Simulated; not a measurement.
# MoS: from a guess to a relaxed structure, part 2 of 2

Aim: relax a trial structure of MoS and see where it ends.

DFT PBE, scalar-relativistic, plane waves, PAW. Earlier steps stand in the parts before.

## Step 4: Final relaxation

The end of the coarse run is made exact in the group found at a tolerance of 0.06 Å and reduced to its primitive cell. The moments had died out, so spin is switched off.

Contents of input.yaml:

```yaml
crystal:
  lattice:
    - [3.0044116375, 0.0, 0.0]
    - [0.0, 3.0044116375, 0.0]
    - [0.0, 0.0, 3.0044116375]
  atoms:
    - { symbol: Mo, position: [0.0, 0.0, 0.0] }
    - { symbol: S, position: [0.5, 0.5, 0.5] }
basis:
  ecutwfc: 420
kpoints:
  mp_grid: { grid: [18, 18, 18] }
hamiltonian:
  xc: pbe
scf:
  occupations: { method: gaussian, width: 0.1 }
output:
  forces: true
  stress: true
  eigenvalues: true
relax:
  adjacent_minimum: "off"
  f_tol: 0.01
  max_steps: 80
  cell: { stress_tol: 0.05 }
```

Command:

```bash
$ dft run input.yaml --threads 1 --pin off --max-ram 2560MiB --backend cpu --events-out ev --progress --plain --runs-dir out
```

The program printed (excerpt; [...] marks lines left out):

```text
Warning: RAYON_NUM_THREADS=1 ignored (pool sized by the plan → 1); use --threads N
[...]
Pseudopotentials: kind: paw
Pseudopotential: Mo, paw, valence charge 14, recommended cutoff 420 eV (normal), Mo.paw
Pseudopotential: S, paw, valence charge 6, recommended cutoff 420 eV (normal), S.paw
Functional definition: PBE
[...]
Crystal: 2 atoms, lattice volume = 27.119 Å³
Basis set: ecut = 420 eV, 515 PW (Γ), exchange–correlation on 48×48×48 points (8 copies of the dense FFT grid, shifted against one another)
Bands: 14, of which v1, the nominal top of the filled ones, is band 10 counted from 1 (9 counted from 0)
Symmetry: 48 space group operations
Space group: Pm-3m (ITA 221), of the structure as read, at distance tolerance 3.0e-5 Å
k-points: 220 of 5832
[...]
SCF iter   1: F=—  HF=-5858.392491 eV  |F-HF|=—  |Δ(HF+E_count)|=         —  Δρ=6.73e-3  dr2=3.37e-3  ethr=1.77e-3  ⟨swp⟩=5.1  Hψ=16991  notcnv=0
[...]
  atom   2  S     -0.00000000    -0.00000000     0.00000000
[...]
--- Stress (GPa, compression-positive) ---
       -0.025679       0.000000       0.000000
        0.000000      -0.025679       0.000000
        0.000000       0.000000      -0.025679
  P = ⅓ Tr σ = -0.0257 GPa (-0.257 kbar)
--- Band table (eV; the first three rows and the last of 220) ---
  k-point 0: bands = ["-42.3828", "-16.3072", "-16.3072", "-16.3072", "2.0369", "14.7144", "14.7144", "16.4590", "16.4590", "16.4590", "19.6500", "19.6500", "19.6500", "23.2042"]
[...]
--- Relaxed structure (2 steps of the walk, 2 accepted, 1 SCFs on fresh bases) ---
  F+E_penalty+E_count = -5858.39251068 eV   max|allowed force component| = 4.930e-31 eV/Å   (the final SCF, on the basis selected at the relaxed cell)
  cell:  # Å, volume = 27.1321 Å³
    - [3.0048837787653153, 2.1942561215349366e-36, 0.0]
    - [2.1942561215349366e-36, 3.0048837787653153, 5.0154425635084264e-37]
    - [0.0, 0.0, 3.0048837787653153]
  atoms:
    - { symbol: Mo, position: [6.468767358978501e-37, -2.1910341054604607e-37, -4.173398296115163e-38] }
    - { symbol: S, position: [0.5, 0.5, 0.5] }
```

It took 39 s on 1 thread of Intel Xeon at 2.50GHz (Skylake/Cascade Lake), shared host; peak memory 0.41 GiB.

Step by step:

```csv
step,energy from step 1 (eV/cell),largest force component (eV/Å),pressure (GPa),volume (Å³)
1,0.0000,0.0000,0.08,27.12
2,0.0000,0.0000,-0.03,27.13
3,0.0000,0.0000,-0.03,27.13
```

Step 1 is the start. Step 3 repeats the geometry before it on a plane-wave basis chosen anew for that cell, so its energy need not be comparable with the rows above.

|  | before | after | change |
| --- | --- | --- | --- |
| a (Å) | 3.004 | 3.005 | 0.0 % |
| b (Å) | 3.004 | 3.005 | 0.0 % |
| c (Å) | 3.004 | 3.005 | 0.0 % |
| volume (Å³/atom) | 13.56 | 13.57 | 0.0 % |
| shortest distance (Å) | 2.602 | 2.602 | 0.0 % |
| space group (0.01 Å) | Pm-3m | Pm-3m | same |

The run keeps the 48 symmetry operations of the start, so it could not have lowered the symmetry.

## Step 5: Changing settings: xc revpbe

Contents of input.yaml:

```yaml
crystal:
  lattice:
    - [3.0048837788, 0.0, 0.0]
    - [0.0, 3.0048837788, 0.0]
    - [0.0, 0.0, 3.0048837788]
  atoms:
    - { symbol: Mo, position: [0.0, 0.0, 0.0] }
    - { symbol: S, position: [0.5, 0.5, 0.5] }
basis:
  ecutwfc: 420
kpoints:
  mp_grid: { grid: [18, 18, 18] }
hamiltonian:
  xc: revpbe
scf:
  occupations: { method: gaussian, width: 0.1 }
output:
  forces: true
  eigenvalues: true
  stress: true
```

Command:

```bash
$ dft run input.yaml --threads 1 --pin off --max-ram 2560MiB --backend cpu --events-out ev --progress --plain --runs-dir out
```

The program printed (excerpt; [...] marks lines left out):

```text
Warning: RAYON_NUM_THREADS=1 ignored (pool sized by the plan → 1); use --threads N
[...]
[... 3 set-up lines as earlier in the session ...]
Functional definition: revPBE
[...]
Crystal: 2 atoms, lattice volume = 27.132 Å³
Basis set: ecut = 420 eV, 515 PW (Γ), exchange–correlation on 48×48×48 points (8 copies of the dense FFT grid, shifted against one another)
Bands: 14, of which v1, the nominal top of the filled ones, is band 10 counted from 1 (9 counted from 0)
[... 2 set-up lines as earlier in the session ...]
k-points: 220 of 5832
[...]
SCF iter   1: F=—  HF=-5865.740884 eV  |F-HF|=—  |Δ(HF+E_count)|=         —  Δρ=7.20e-3  dr2=4.79e-3  ethr=1.77e-3  ⟨swp⟩=5.1  Hψ=17011  notcnv=0
[...]
SCF iter   6: F=-5865.741265 eV  HF=-5865.741265 eV  |F-HF|=5.32e-9  |Δ(HF+E_count)|=   9.07e-9  Δρ=6.89e-6  dr2=8.00e-9  ethr=2.41e-10  ⟨swp⟩=2.4  Hψ=10325  notcnv=0
[...]
SCF converged after 6 iterations
Free energy (F): -5865.741265 eV
[...]
E sigma→0 (E₀):  -5865.738405 eV
Entropy (-TS):   -0.005719 eV (-2.859 meV/atom)
Fermi energy:    18.939582 eV
[...]
--- Forces (eV/Å), atoms counted from 1 ---
  atom   1  Mo    -0.00000000     0.00000000     0.00000000
  atom   2  S      0.00000000    -0.00000000     0.00000000
[...]
--- Stress (GPa, compression-positive) ---
        2.265804       0.000000       0.000000
        0.000000       2.265804       0.000000
        0.000000       0.000000       2.265804
  P = ⅓ Tr σ = 2.2658 GPa (22.658 kbar)
--- Band table (eV; the first three rows and the last of 220) ---
  k-point 0: bands = ["-42.3378", "-16.2632", "-16.2632", "-16.2632", "2.0849", "14.7723", "14.7723", "16.5110", "16.5110", "16.5110", "19.7077", "19.7077", "19.7077", "23.3067"]
[...]
```

Wall time 9.9 s (1 thread of Intel Xeon at 2.50GHz (Skylake/Cascade Lake), shared host); peak memory 0.38 GiB.

| run | ending | energy change | pressure (GPa) | gap (eV) | force (eV/Å) | cycles | time |
| --- | --- | --- | --- | --- | --- | --- | --- |
| step 4 | converged | - | 0.0 | 0.00 | 0.00 | - | 39 s |
| variant | converged | not comparable | 2.3 | 0.00 | 0.00 | 6 | 9.9 s |

A change of functional puts the total energy on another scale; the pressure goes from 0.0 to 2.3 GPa. At this fixed cell a higher pressure means that this functional prefers a larger volume than the reference.

## Step 6: Outcome

This closing draws on all 2 parts. Changes of volume or cell count from the first structure of part 1.

| quantity | value |
| --- | --- |
| symmetry at the end (tolerance 0.05 Å) | space group Pm-3m (No. 221) |
| conventional cell | a = 3.005 Å, b = 3.005 Å, c = 3.005 Å, α = 90.00°, β = 90.00°, γ = 90.00° |
| volume | 13.57 Å³/atom |
| energy over the elements | -0.15 eV/atom |
| gap on the mesh | none (metal) |

What this shows: The space group Pm-3m (No. 221) is kept, and the volume per atom shrinks by 34.8 % from the first guess. A negative formation energy is needed for stability but isn't enough; other structures and compounds were not set against it here. No finished test with a distortion of lower symmetry is shown, so the end may be a saddle point. Other magnetic orders were not searched.
